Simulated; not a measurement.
# OH on AlNi (100), part 2 of 4

The task, for AlNi: prepare the clean (100) slab, then compare the adsorption sites of OH.

DFT PBE+D3(BJ), scalar-relativistic, plane waves, PAW. Earlier steps stand in the parts before.

### Step 4. Start: OH, top (Al)

input.yaml reads:

```yaml
crystal:
  lattice:
    - [5.714846009, 0.0, 0.0]
    - [0.0, 5.714846009, 0.0]
    - [0.0, 0.0, 27.0235575113]
  atoms:
    - { symbol: Ni, position: [0.25, 0.25, 0.3145403782] }
    - { symbol: Ni, position: [0.25, 0.75, 0.3145403782] }
    - { symbol: Ni, position: [0.75, 0.25, 0.3145403782] }
    - { symbol: Ni, position: [0.75, 0.75, 0.3145403782] }
    - { symbol: Al, position: [0.0, 0.0, 0.3674094907] }
    - { symbol: Al, position: [0.0, 0.5, 0.3674094907] }
    - { symbol: Al, position: [0.5, 0.0, 0.3674094907] }
    - { symbol: Al, position: [0.5, 0.5, 0.3674094907] }
    - { symbol: Ni, position: [0.25, 0.25, 0.4202786032] }
    - { symbol: Ni, position: [0.25, 0.75, 0.4202786032] }
    - { symbol: Ni, position: [0.75, 0.25, 0.4202786032] }
    - { symbol: Ni, position: [0.75, 0.75, 0.4202786032] }
    - { symbol: Al, position: [0.0, 0.0, 0.4737101061] }
    - { symbol: Al, position: [0.0, 0.5, 0.4737101061] }
    - { symbol: Al, position: [0.5, 0.0, 0.4737101061] }
    - { symbol: Al, position: [0.5, 0.5, 0.4737101061] }
    - { symbol: Ni, position: [0.25, 0.25, 0.5285464864] }
    - { symbol: Ni, position: [0.25, 0.75, 0.5285464864] }
    - { symbol: Ni, position: [0.75, 0.25, 0.5285464864] }
    - { symbol: Ni, position: [0.75, 0.75, 0.5285464864] }
    - { symbol: Al, position: [0.0, 0.0, 0.5793398388] }
    - { symbol: Al, position: [0.0, 0.5, 0.5793398388] }
    - { symbol: Al, position: [0.5, 0.0, 0.5793398388] }
    - { symbol: Al, position: [0.5, 0.5, 0.5793398388] }
    - { symbol: O, position: [0.0, 0.0, 0.6489087695] }
    - { symbol: H, position: [-0.0466134389, -0.0522132794, 0.6814729499] }
basis:
  ecutwfc: 420
kpoints:
  mp_grid: { grid: [5, 5, 1] }
hamiltonian:
  xc: pbe
  dispersion: d3bj
scf:
  occupations: { method: gaussian, width: 0.1 }
output:
  forces: true
  eigenvalues: true
  write_density: true
  write_potential: true
  elf: true
  volumetric_format: npy
relax:
  adjacent_minimum: "off"
  f_tol: 0.03
  max_steps: 70
  constraints: [{ sites: [0, 1, 2, 3, 4, 5, 6, 7, 8, 9, 10, 11] }]
efield:
  axis: 3
  dipole_correction: true
```

On the command line:

```console
$ dft run input.yaml --threads 8 --pin off --max-ram 22528MiB --backend cpu --events-out ev --progress --plain --runs-dir out
```

Standard output:

```text
Warning: RAYON_NUM_THREADS=8 ignored (pool sized by the plan → 8); use --threads N
Engine: dft, x86_64-unknown-linux-gnu
Pseudopotentials: kind: paw
Pseudopotential: Ni, paw, valence charge 18, recommended cutoff 420 eV (normal), Ni.paw
Pseudopotential: Al, paw, valence charge 3, recommended cutoff 420 eV (normal), Al.paw
Pseudopotential: O, paw, valence charge 6, recommended cutoff 420 eV (normal), O.paw
Pseudopotential: H, paw, valence charge 1, recommended cutoff 420 eV (normal), H.paw
Functional definition: PBE
  parameter kappa = 0.804
  parameter beta = 0.06672455060314922
  exchange = pbe_x(kappa = kappa, mu = beta*pi^2/3)
  correlation = pbe_c(beta = beta)
Crystal: 26 atoms, lattice volume = 882.575 Å³
Basis set: ecut = 420 eV, 17343 PW (Γ), exchange–correlation on 80×80×384 points (8 copies of the dense FFT grid, shifted against one another)
Bands: 156, of which v1, the nominal top of the filled ones, is band 130 counted from 1 (129 counted from 0)
Symmetry: 1 space group operations
Space group: P1 (ITA 1), of the structure as read, at distance tolerance 9.6e-5 Å
k-points: 13 of 25 (time reversal used)
Non-local potential: Ni, projectors of the file, l = 0: 3, l = 1: 2, l = 2: 3, l = 3: 1
Non-local potential: Al, projectors of the file, l = 0: 2, l = 1: 2, l = 2: 1
Non-local potential: O, projectors of the file, l = 0: 2, l = 1: 2, l = 2: 1
Non-local potential: H, projectors of the file, l = 0: 2, l = 1: 1
PAW form: soft (Blöchl's): semilocal exchange-correlation on the pseudo side does not see the compensation charge
PAW one-centre angular grid: Ni, 590 points (default); XC on 64 Gauss nodes
PAW one-centre angular grid: Al, 110 points (default); XC on 64 Gauss nodes
PAW one-centre angular grid: O, 110 points (default); XC on 64 Gauss nodes
PAW one-centre angular grid: H, 110 points (default); XC on 64 Gauss nodes
Initial density: superposition of atomic densities (neutral atoms: chi_scale 0, normalization atom), corrected by the library's trained network
Initial wavefunctions: pseudopotential atomic-orbital guess
Functional: x = pbe(κ = 0.804, μ = 0.2195149727645171), c = pbe(β = 0.06672455060314922)
SCF iter   1: F=—  HF=-77125.112705 eV  |F-HF|=—  |Δ(HF+E_count)|=         —  Δρ=7.44e-3  dr2=1.29e0  ethr=1.77e-3  p=0.124 e·Å  D=2.54e-2 V/Å  ΔV_dip=-0.69 eV  dr2_dipole=3.66e-1  V_vac-E_F(+/−)=4.07/4.76 eV  ⟨swp⟩=10.2  Hψ=10351  notcnv=0  defer=23
efield: sawtooth ramp at fractional position 0.9480 (placed from the atoms, in the widest stretch of the axis that holds none; the zero of the levels goes with the place), width 0.1000; the density the first Hamiltonian is built on has a dipole p = 0.124 e·Å; the dipole correction subtracts the counter field D = 2.54e-2 V/Å, which shifts the + side's vacuum level by -0.69 eV against the − side's; the planar-averaged density in the ramp window peaks in size at 1.1e-5 e/Å³
preconditioner: auto → LDOS  [metal: Δε(μ)=0.030 eV  Ē_g=5.942 eV  σ=0.100 eV  W_gap=0.17  n_scr=150 (ndim 8)  ℏωp=16.0 eV  f_vac=0.591  D(μ)=11.57/eV (n_scr^D=48)  β→1.0]
SCF iter   2: F=—  HF=-77125.078409 eV  |F-HF|=—  |Δ(HF+E_count)|=   3.43e-2  Δρ=2.94e-3  dr2=5.16e-2  ethr=4.99e-4  p=0.139 e·Å  D=2.85e-2 V/Å  ΔV_dip=-0.77 eV  dr2_dipole=5.11e-3  V_vac-E_F(+/−)=3.85/4.62 eV  ⟨swp⟩=2.0  Hψ=2434  notcnv=0  defer=224
SCF iter   3: F=—  HF=-77125.097878 eV  |F-HF|=—  |Δ(HF+E_count)|=   1.95e-2  Δρ=2.90e-3  dr2=5.58e-2  ethr=1.99e-5  p=0.134 e·Å  D=2.75e-2 V/Å  ΔV_dip=-0.74 eV  dr2_dipole=2.49e-3  V_vac-E_F(+/−)=3.88/4.62 eV  ⟨swp⟩=3.6  Hψ=4586  notcnv=0  defer=224
SCF iter   4: F=—  HF=-77125.093982 eV  |F-HF|=—  |Δ(HF+E_count)|=   3.90e-3  Δρ=1.09e-3  dr2=7.40e-3  ethr=1.99e-5  p=0.137 e·Å  D=2.81e-2 V/Å  ΔV_dip=-0.76 eV  dr2_dipole=4.22e-4  V_vac-E_F(+/−)=3.87/4.63 eV  ⟨swp⟩=2.0  Hψ=2778  notcnv=0  defer=224
SCF iter   5: F=—  HF=-77125.094588 eV  |F-HF|=—  |Δ(HF+E_count)|=   6.06e-4  Δρ=2.72e-4  dr2=4.44e-4  ethr=2.86e-6  p=0.137 e·Å  D=2.80e-2 V/Å  ΔV_dip=-0.76 eV  dr2_dipole=7.58e-6  V_vac-E_F(+/−)=3.87/4.62 eV  ⟨swp⟩=2.1  Hψ=2766  notcnv=0  defer=211
SCF iter   6: F=—  HF=-77125.094722 eV  |F-HF|=—  |Δ(HF+E_count)|=   1.35e-4  Δρ=1.18e-4  dr2=9.23e-5  ethr=1.71e-7  p=0.136 e·Å  D=2.80e-2 V/Å  ΔV_dip=-0.76 eV  dr2_dipole=1.15e-8  V_vac-E_F(+/−)=3.87/4.62 eV  ⟨swp⟩=2.1  Hψ=2861  notcnv=0  defer=185
SCF iter   7: F=-77125.094777 eV  HF=-77125.094767 eV  |F-HF|=9.77e-6  |Δ(HF+E_count)|=   4.48e-5  Δρ=3.45e-5  dr2=9.57e-6  ethr=8.69e-9  p=0.137 e·Å  D=2.80e-2 V/Å  ΔV_dip=-0.76 eV  dr2_dipole=2.87e-7  V_vac-E_F(+/−)=3.87/4.63 eV  ⟨swp⟩=28.3  Hψ=24705  notcnv=0
SCF 1 converged in 7 iterations: F = -77125.094777 eV  dr2 = 9.57e-6
relax step   1: F+E_penalty+E_count = -77125.09477690 eV  Δ(F+E_penalty+E_count) = +0.000e0 eV  max|allowed force component| = 2.372e0 eV/Å  Δτ_max = 0.0000 Å  (7 SCF iters, dr2 threshold 2.25e-5 eV, accepted)
[... from here on, the SCF cycles and remarks between the steps are left out ...]
relax step   2: F+E_penalty+E_count = -77125.27552634 eV  Δ(F+E_penalty+E_count) = -1.807e-1 eV  max|allowed force component| = 1.696e0 eV/Å  Δτ_max = 0.0896 Å  (6 SCF iters, dr2 threshold 1.00e-4 eV, accepted)
relax step   3: F+E_penalty+E_count = -77125.41625078 eV  Δ(F+E_penalty+E_count) = -1.407e-1 eV  max|allowed force component| = 1.770e0 eV/Å  Δτ_max = 0.1740 Å  (6 SCF iters, dr2 threshold 1.00e-4 eV, accepted)
relax step   4: F+E_penalty+E_count = -77125.48740425 eV  Δ(F+E_penalty+E_count) = -7.115e-2 eV  max|allowed force component| = 2.423e-1 eV/Å  Δτ_max = 0.2000 Å  (6 SCF iters, dr2 threshold 1.00e-4 eV, accepted)
relax step   5: F+E_penalty+E_count = -77125.49212579 eV  Δ(F+E_penalty+E_count) = -4.722e-3 eV  max|allowed force component| = 1.302e-1 eV/Å  Δτ_max = 0.0797 Å  (7 SCF iters, dr2 threshold 3.67e-6 eV, accepted)
relax step   6: F+E_penalty+E_count = -77125.49489486 eV  Δ(F+E_penalty+E_count) = -2.769e-3 eV  max|allowed force component| = 8.428e-2 eV/Å  Δτ_max = 0.0657 Å  (7 SCF iters, dr2 threshold 1.06e-6 eV, accepted)
relax step   7: F+E_penalty+E_count = -77125.49528989 eV  Δ(F+E_penalty+E_count) = -3.950e-4 eV  max|allowed force component| = 2.916e-2 eV/Å  Δτ_max = 0.0275 Å  (6 SCF iters, dr2 threshold 2.05e-6 eV, accepted)
relax step   8: F+E_penalty+E_count = -77125.49529103 eV  Δ(F+E_penalty+E_count) = -1.136e-6 eV  max|allowed force component| = 2.915e-2 eV/Å  Δτ_max = 0.0000 Å  (3 SCF iters, accepted)
relax step   9: F+E_penalty+E_count = -77125.49540035 eV  Δ(F+E_penalty+E_count) = -1.093e-4 eV  max|allowed force component| = 1.284e-2 eV/Å  Δτ_max = 0.0371 Å  (7 SCF iters, accepted)
WARN: The input density's exchange-correlation potential varies sharply where the density is thin. Do not read a vacuum level from v_tot or v_xc, or from such a field of the output density. On a cell that repeats whose density bears no net charge and no dipole along the vacuum's axis use v_es (v_loc + v_h of the components); under efield.dipole_correction with no amplitude use v_es + v_field, which holds any external_charges[].barrier, or the levels of the report's work_function block, which leave it out; under a non-zero efield.amplitude the vacuum is tilted and has no level; on a cell that repeats and bears such a dipole with no correction it is tilted too, and efield.dipole_correction with no amplitude gives each side of its ramp a level where efield: is served; in a cell that repeats whose density bears a net charge (total_charge, or a fill off its count) it is curved and has none; of a slab under crystal.periodic whose density bears no net charge use v_es, which has a level on each side, short of where the two are joined; of another it falls or rises all the way out and has none; of a slab beside external_charges read slab_vacuum_level instead, which it has where they leave it neutral. The grid or the basis barely resolves most such structure, and the values can differ between equally converged runs; as a rule a tighter scf.convergence.dr2_threshold does not remove it. Where the density itself ripples (under the LDA too) a higher basis.ecutwfc lessens it. The files hold the spikes' plane waves up to the density's cutoff. Files: v_tot and the like, and their columns of v_z.tsv (output.write_potential); v_xc and the like, and their columns of v_comp_z.tsv (output.write_potential_components); where files of the output density stand in their place, no point of their own thin density is over the threshold below, and this is of outcome.potential() and, of a run that writes arrays (npy), the arrays of these names. Measured: with its Gaussian average of σ = 0.25 Å subtracted twice, the exchange-correlation potential is over 0.1 eV at 6 of the grid points where the equally averaged density (valence and model cores) is under 1e-3 e/Å³, and 0.129 eV at the most among them, at an averaged density of 9.7e-8 e/Å³. See output.write_potential in the manual, Limitations
SCF converged after 7 iterations
Free energy (F): -77125.495400 eV
Harris-Foulkes:  -77125.495400 eV  (|F-HF|=3.48e-8)
Internal energy: -77125.440118 eV  (E = F + TS)
E sigma→0 (E₀):  -77125.467759 eV
Entropy (-TS):   -0.055282 eV (-2.126 meV/atom)
Fermi energy:    1.835765 eV
Dipole field:    D = 0.025285 V/Å  (p = 0.123326 e·Å, saw-weighted, corrected)
Work function:   Φ+ = 3.9440 eV   Φ− = 4.6273 eV
Levels:          The Fermi level and band energies are counted from a zero that moves with the ramp; work functions are not
--- Per-component energies (eV) ---
  E_band       = -7085.409384
  E_kinetic    = 3904.538368
  E_local      = -430606.960983  (includes V_loc(G=0)·N_el)
  E_nonlocal   = 7841.821881
  E_hartree    = 210008.405156
  E_xc         = -1582.488178
  E_vxc        = -1771.816943  (∫ρ·V_xc dr)
  E_paw        = -25376.334146  (= ΣΔE_a)
  E_vpaw       = -6481.118598  (= ΣTr[D̂ρ^β])
  E_aug_tail   = 0.006623  (compensation charges beyond the density's cutoff)
  E_efield     = 0.001559  (sawtooth field / dipole correction)
  E_vefield    = 11.237046  (∫n·V_field dr)
  E_ewald      = 158693.767197
  E_disp       = -8.197596  (pairwise vdW)
  E_smearing   = -0.055282  (= −TS)
  E_closure    = -0.000000  (closes the sum)
  Σ components = -77125.495400   (vs F -77125.495400, Δ=0.00e0)
--- Forces (eV/Å), atoms counted from 1 ---
  atom   1  Ni     0.00090482     0.00091429     0.56890842
  atom   2  Ni    -0.00216702    -0.00101663     0.57093818
  atom   3  Ni    -0.00100610    -0.00224903     0.57065575
  atom   4  Ni     0.00214934     0.00222615     0.55943249
  atom   5  Al    -0.00076734    -0.00085823    -0.88537219
  atom   6  Al     0.00324028     0.00065335    -0.90385291
  atom   7  Al     0.00058188     0.00307218    -0.90390026
  atom   8  Al    -0.00357185    -0.00342386    -0.86937500
  atom   9  Ni     0.00856479     0.00837389     0.34625552
  atom  10  Ni     0.02846845    -0.01220302     0.33418176
  atom  11  Ni    -0.01223721     0.02871592     0.33349887
  atom  12  Ni    -0.02459715    -0.02499191     0.27922201
  atom  13  Al    -0.00076988    -0.00068071    -0.00009108
  atom  14  Al    -0.00027829     0.00016330    -0.00028093
  atom  15  Al     0.00026919    -0.00014942    -0.00013559
  atom  16  Al     0.00034425     0.00035649     0.00071121
  atom  17  Ni     0.00041811     0.00057752    -0.00543792
  atom  18  Ni     0.00038435     0.00042014     0.00167028
  atom  19  Ni     0.00058959     0.00045755     0.00071680
  atom  20  Ni     0.00013347    -0.00000001     0.00120743
  atom  21  Al    -0.00384931    -0.00333079    -0.00034264
  atom  22  Al    -0.00133648     0.00167685     0.00124493
  atom  23  Al     0.00216762    -0.00110044     0.00098511
  atom  24  Al     0.00098026     0.00063042     0.00032521
  atom  25  O     -0.00308723    -0.00289937     0.01171925
  atom  26  H      0.00443420     0.00461562    -0.01283843
  max |Σ_I F_I| component: 4.97e-5 eV/Å
--- Band table (eV; the first three rows and the last of 13) ---
  k-point 0: bands = ["-101.6199", "-101.6031", "-101.6002", "-101.5997", "-101.4896", "-101.4890", "-101.4853", "-101.4821", "-100.6825", "-100.6816", "-100.6799", "-100.6790", "-62.0621", "-62.0484", "-62.0366", "-62.0351", "-62.0336", "-62.0330", "-62.0244", "-62.0119", "-62.0009", "-61.9867", "-61.9800", "-61.9726", "-61.9396", "-61.9392", "-61.9362", "-61.9359", "-61.9144", "-61.9140", "-61.9104", "-61.9096", "-61.8594", "-61.8586", "-61.8538", "-61.8512", "-61.1203", "-61.1186", "-61.1173", "-61.1155", "-61.1103", "-61.1050", "-61.1042", "-61.1010", "-61.0848", "-61.0811", "-61.0803", "-61.0750", "-18.0684", "-9.0280", "-7.7731", "-6.3066", "-5.5493", "-4.8949", "-4.7918", "-4.6162", "-4.6028", "-4.0048", "-3.9169", "-3.5180", "-3.4371", "-3.4248", "-3.3754", "-3.3306", "-3.1387", "-2.8204", "-2.1608", "-2.1568", "-2.0964", "-2.0002", "-1.7804", "-1.6663", "-1.6171", "-1.5598", "-1.4539", "-1.4180", "-1.1927", "-1.1471", "-1.0508", "-1.0145", "-0.9358", "-0.9351", "-0.8957", "-0.8438", "-0.8252", "-0.8198", "-0.5618", "-0.4746", "-0.4692", "-0.4045", "-0.3620", "-0.3615", "-0.3118", "-0.2981", "-0.1758", "-0.1638", "-0.1495", "-0.1364", "-0.1342", "-0.1316", "-0.0181", "-0.0125", "0.0120", "0.0193", "0.1244", "0.1445", "0.2295", "0.3202", "0.5178", "0.5291", "0.7422", "0.7437", "0.7655", "0.8311", "0.9425", "0.9426", "0.9849", "1.0022", "1.0250", "1.0441", "1.0493", "1.0666", "1.0706", "1.0808", "1.1400", "1.1440", "1.2858", "1.3035", "1.6421", "1.6422", "1.6839", "1.8327", "1.8333", "1.9354", "2.6362", "3.1957", "3.4193", "3.8541", "3.8617", "3.9115", "4.2058", "4.2172", "4.2626", "4.4628", "4.8238", "4.9215", "5.3781", "5.3928", "5.3954", "5.5814", "5.6457", "5.9891", "6.1157", "6.1236", "6.3299", "6.8436"]
[... 3 lines left out ...]
--- Relaxed structure (9 steps of the walk, 9 accepted, 0 SCFs on fresh bases) ---
  F+E_penalty+E_count = -77125.49540035 eV   max|allowed force component| = 1.284e-2 eV/Å
  atoms:
    - { symbol: Ni, position: [0.25, 0.25, 0.3145403782] }
    - { symbol: Ni, position: [0.25, 0.75, 0.3145403782] }
    - { symbol: Ni, position: [0.75, 0.25, 0.3145403782] }
    - { symbol: Ni, position: [0.75, 0.75, 0.3145403782] }
    - { symbol: Al, position: [0.0, 0.0, 0.3674094907] }
    - { symbol: Al, position: [0.0, 0.5, 0.3674094907] }
    - { symbol: Al, position: [0.5, 0.0, 0.3674094907] }
    - { symbol: Al, position: [0.5, 0.5, 0.3674094907] }
    - { symbol: Ni, position: [0.25, 0.25, 0.42027860320000004] }
    - { symbol: Ni, position: [0.25, 0.75, 0.42027860320000004] }
    - { symbol: Ni, position: [0.75, 0.25, 0.42027860320000004] }
    - { symbol: Ni, position: [0.75, 0.75, 0.42027860320000004] }
    - { symbol: Al, position: [-0.0007305943275599451, -0.000702623137534945, 0.4732103977668741] }
    - { symbol: Al, position: [-0.000144879975145246, 0.5006918481278534, 0.4729468799480228] }
    - { symbol: Al, position: [0.5007246708284926, -0.00013361376595498795, 0.4729448802250391] }
    - { symbol: Al, position: [0.5003969683053373, 0.5003711096042418, 0.474057714406716] }
    - { symbol: Ni, position: [0.24534042810583462, 0.245286499091248, 0.5279474706419318] }
    - { symbol: Ni, position: [0.2476122067894335, 0.7545730056534565, 0.5282929657651275] }
    - { symbol: Ni, position: [0.7545464269634153, 0.24759715631310372, 0.5283371397031107] }
    - { symbol: Ni, position: [0.7538204834234263, 0.7538053494032891, 0.5295624628893724] }
    - { symbol: Al, position: [0.001024055554570246, 0.0009744131457486349, 0.5828359821426811] }
    - { symbol: Al, position: [0.0024026319323322922, 0.4992285137411595, 0.5764789668909787] }
    - { symbol: Al, position: [0.4991900242906569, 0.002308962921880289, 0.5764908142475028] }
    - { symbol: Al, position: [0.49877493094835007, 0.4988335972932682, 0.5786239749650718] }
    - { symbol: O, position: [0.04853456882048126, 0.04777387127099365, 0.6464203313441614] }
    - { symbol: H, position: [-0.037446937582866976, -0.03933739902257571, 0.6711771958045915] }
```

Wall time 4 min (8 threads of Intel Xeon Platinum 8488C (Sapphire Rapids), shared host); peak memory 5.2 GiB.

Relaxation path:

```csv
step,energy from step 1 (eV/cell),largest force component (eV/Å)
1,0.0000,2.3721
2,-0.1807,1.6957
3,-0.3215,1.7700
4,-0.3926,0.2423
5,-0.3973,0.1302
6,-0.4001,0.0843
7,-0.4005,0.0292
8,-0.4005,0.0291
9,-0.4006,0.0128
```

Step 1 is the start.

Read from this run: work function 3.94 eV (top face), 4.63 eV (bottom face); dipole along +c 0.123 e·Å per cell.

Plane-averaged electrostatic potential energy of an electron across the slab, counted from the Fermi level:

z (Å), V (eV) and a bar:
```
     2.53       4.63 ##############################
     3.10       4.63 ##############################
     3.38       4.63 ##############################
     3.94       4.63 ##############################
     4.22       4.63 ##############################
     4.79       4.62 ##############################
     5.07       4.62 ##############################
     5.63       4.60 ##############################
     5.91       4.58 ##############################
     6.47       4.43 ##############################
     7.04       3.87 #############################
     7.32       3.12 ############################
     7.88      -2.94 ##################
     8.16      -8.84 ########
     8.73     -11.58 ###
     9.01      -8.22 #########
     9.57      -5.75 #############
     9.85      -5.71 #############
    10.42      -6.20 ############
    10.70      -7.34 ##########
    11.26     -13.38 #
    11.82      -9.42 #######
    12.10      -6.73 ###########
    12.67      -5.98 #############
    12.95      -5.96 #############
    13.51      -6.05 #############
    13.79      -8.74 ########
    14.36     -13.69 
    14.64     -11.51 ####
    15.20      -6.58 ############
    15.76      -5.97 #############
    16.05      -5.49 #############
    16.61      -0.17 ######################
    16.89       1.45 #########################
    17.45       1.66 #########################
    17.73       2.14 ##########################
    18.30       3.22 ############################
    18.58       3.71 ############################
    19.14       3.91 #############################
    19.42       3.93 #############################
    19.99       3.94 #############################
    20.55       3.94 #############################
    20.83       3.94 #############################
    21.39       3.94 #############################
    21.68       3.94 #############################
    22.24       3.94 #############################
    22.52       3.94 #############################
    23.08       3.94 #############################
    23.36       3.94 #############################
    23.93       3.94 #############################
```

Density in a lattice plane of the grid's cell (edges 5.71 and 27.02 Å, at 0.000 of the third edge), which holds Al.

Values in e/Å³, 12 rows by 6 columns:
```
0.00 0.00 0.00 0.00 0.00 0.00
0.00 0.00 0.00 0.00 0.00 0.00
0.00 0.00 0.00 0.00 0.00 0.00
2.38 0.43 0.02 0.00 0.01 0.11
0.06 0.19 0.21 0.07 0.22 0.20
0.17 0.24 0.24 0.18 0.24 0.24
0.22 0.24 0.24 0.23 0.24 0.24
0.20 0.24 0.24 0.20 0.24 0.24
0.01 0.01 0.01 0.01 0.01 0.01
0.00 0.00 0.00 0.00 0.00 0.00
0.00 0.00 0.00 0.00 0.00 0.00
0.00 0.00 0.00 0.00 0.00 0.00
```
Columns run along the first of these edges and rows up along the second, over one cell in 6 and 12 even steps from the bottom left corner. Atoms in the plane (fractional): Al at (0.00, 0.37), Al at (0.50, 0.37), Al at (1.00, 0.47), Al at (0.50, 0.47), Al at (0.00, 0.58), Al at (0.50, 0.58).

ELF in the same plane.

Ten even steps from ' ' (0.00) to '@' (0.86):
```
            
            
            
            
            
==..      ::
##@@  ..  --
..::**..##--
--++**::**++
::++++::++++
..++++..****
==++++==++++
  ++++  ++++
------------
  ....  ....
            
            
            
            
            
```
Columns run along the first of these edges and rows up along the second, over one cell in 6 and 20 even steps from the bottom left corner. Atoms in the plane (fractional): Al at (0.00, 0.37), Al at (0.50, 0.37), Al at (1.00, 0.47), Al at (0.50, 0.47), Al at (0.00, 0.58), Al at (0.50, 0.58).

Both are smooth fields of the valence electrons: close to the nuclei they are not physical.

The highest ELF values outside the cores: 0.98 at H; 0.88 beside O, off the lines to its neighbours, 0.6 Å from O; 0.86 on the O–Al line, 0.6 Å from O.

[end of part 2 of 4]
